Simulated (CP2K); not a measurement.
## BIr under changes of volume

One of the cells (10.832 Å³/atom); the others are scaled copies at fixed shape and fractional positions:

```
CELL_PARAMETERS angstrom
3.04211 0.00000 0.00000
-1.52105 2.63454 0.00000
0.00000 0.00000 2.70297
ATOMIC_POSITIONS crystal
Ir 0.66667 0.33333 0.00000
B 0.00000 0.00000 0.50000
```

The cell comes from a database or a generator and needn't be the stable form of this composition.

- Program: CP2K 2026.2
- Functional: PBEsol
- Potentials or basis: POTENTIAL_UZH Ir GTH-PBE-q17, B GTH-PBE-q3; TZVP-MOLOPT-PBE-GTH basis
- Density cutoff: 6123 eV
- k mesh: 10 × 10 × 10
- Occupations: fermi-dirac, width 0.05 eV
- Spin: no spin polarisation

```tsv
volume (Å³/atom)	energy over the lowest point (meV/atom)	pressure (GPa)
10.182	23.35	16.8
10.398	6.42	8.6
10.615	0.00	1.2
10.832	2.98	-5.4
11.048	14.37	-11.3
11.265	?	?
11.481	58.96	-21.2
```

What does the run at 11.265 Å³/atom give?

Energy over the lowest point 33.30 meV/atom; pressure -16.5 GPa.

Worked out: A Birch-Murnaghan fit of order 3 (a polynomial in V^(-2/3)) to the other rows has its minimum at 10.65 Å³/atom with B0 = V·E''(V) = 336 GPa and B' = 4.5 at fixed shape and positions, which overstates the stiffness. It gives 33.35 meV/atom at 11.265 Å³/atom, against the run's 33.30, and -dE/dV = -16.6 GPa, against -16.5.

Energies are extrapolated to zero smearing.

Caveats: the potentials were made for another functional, which shifts forces and pressure; the basis of atomic orbitals isn't converged, which shifts pressures, moduli and gaps.

Time and hardware: 7 timed runs behind this (PBEsol single point; inputs of 2 atoms) took 76 s to 2.1 min of wall time each (median 1.8 min), on one thread of Arm Neoverse V2. Launch command: `OMP_NUM_THREADS=1 cp2k.psmp -i bir_eos.inp -o bir_eos.out`. The hosts were shared, so the times are rough.
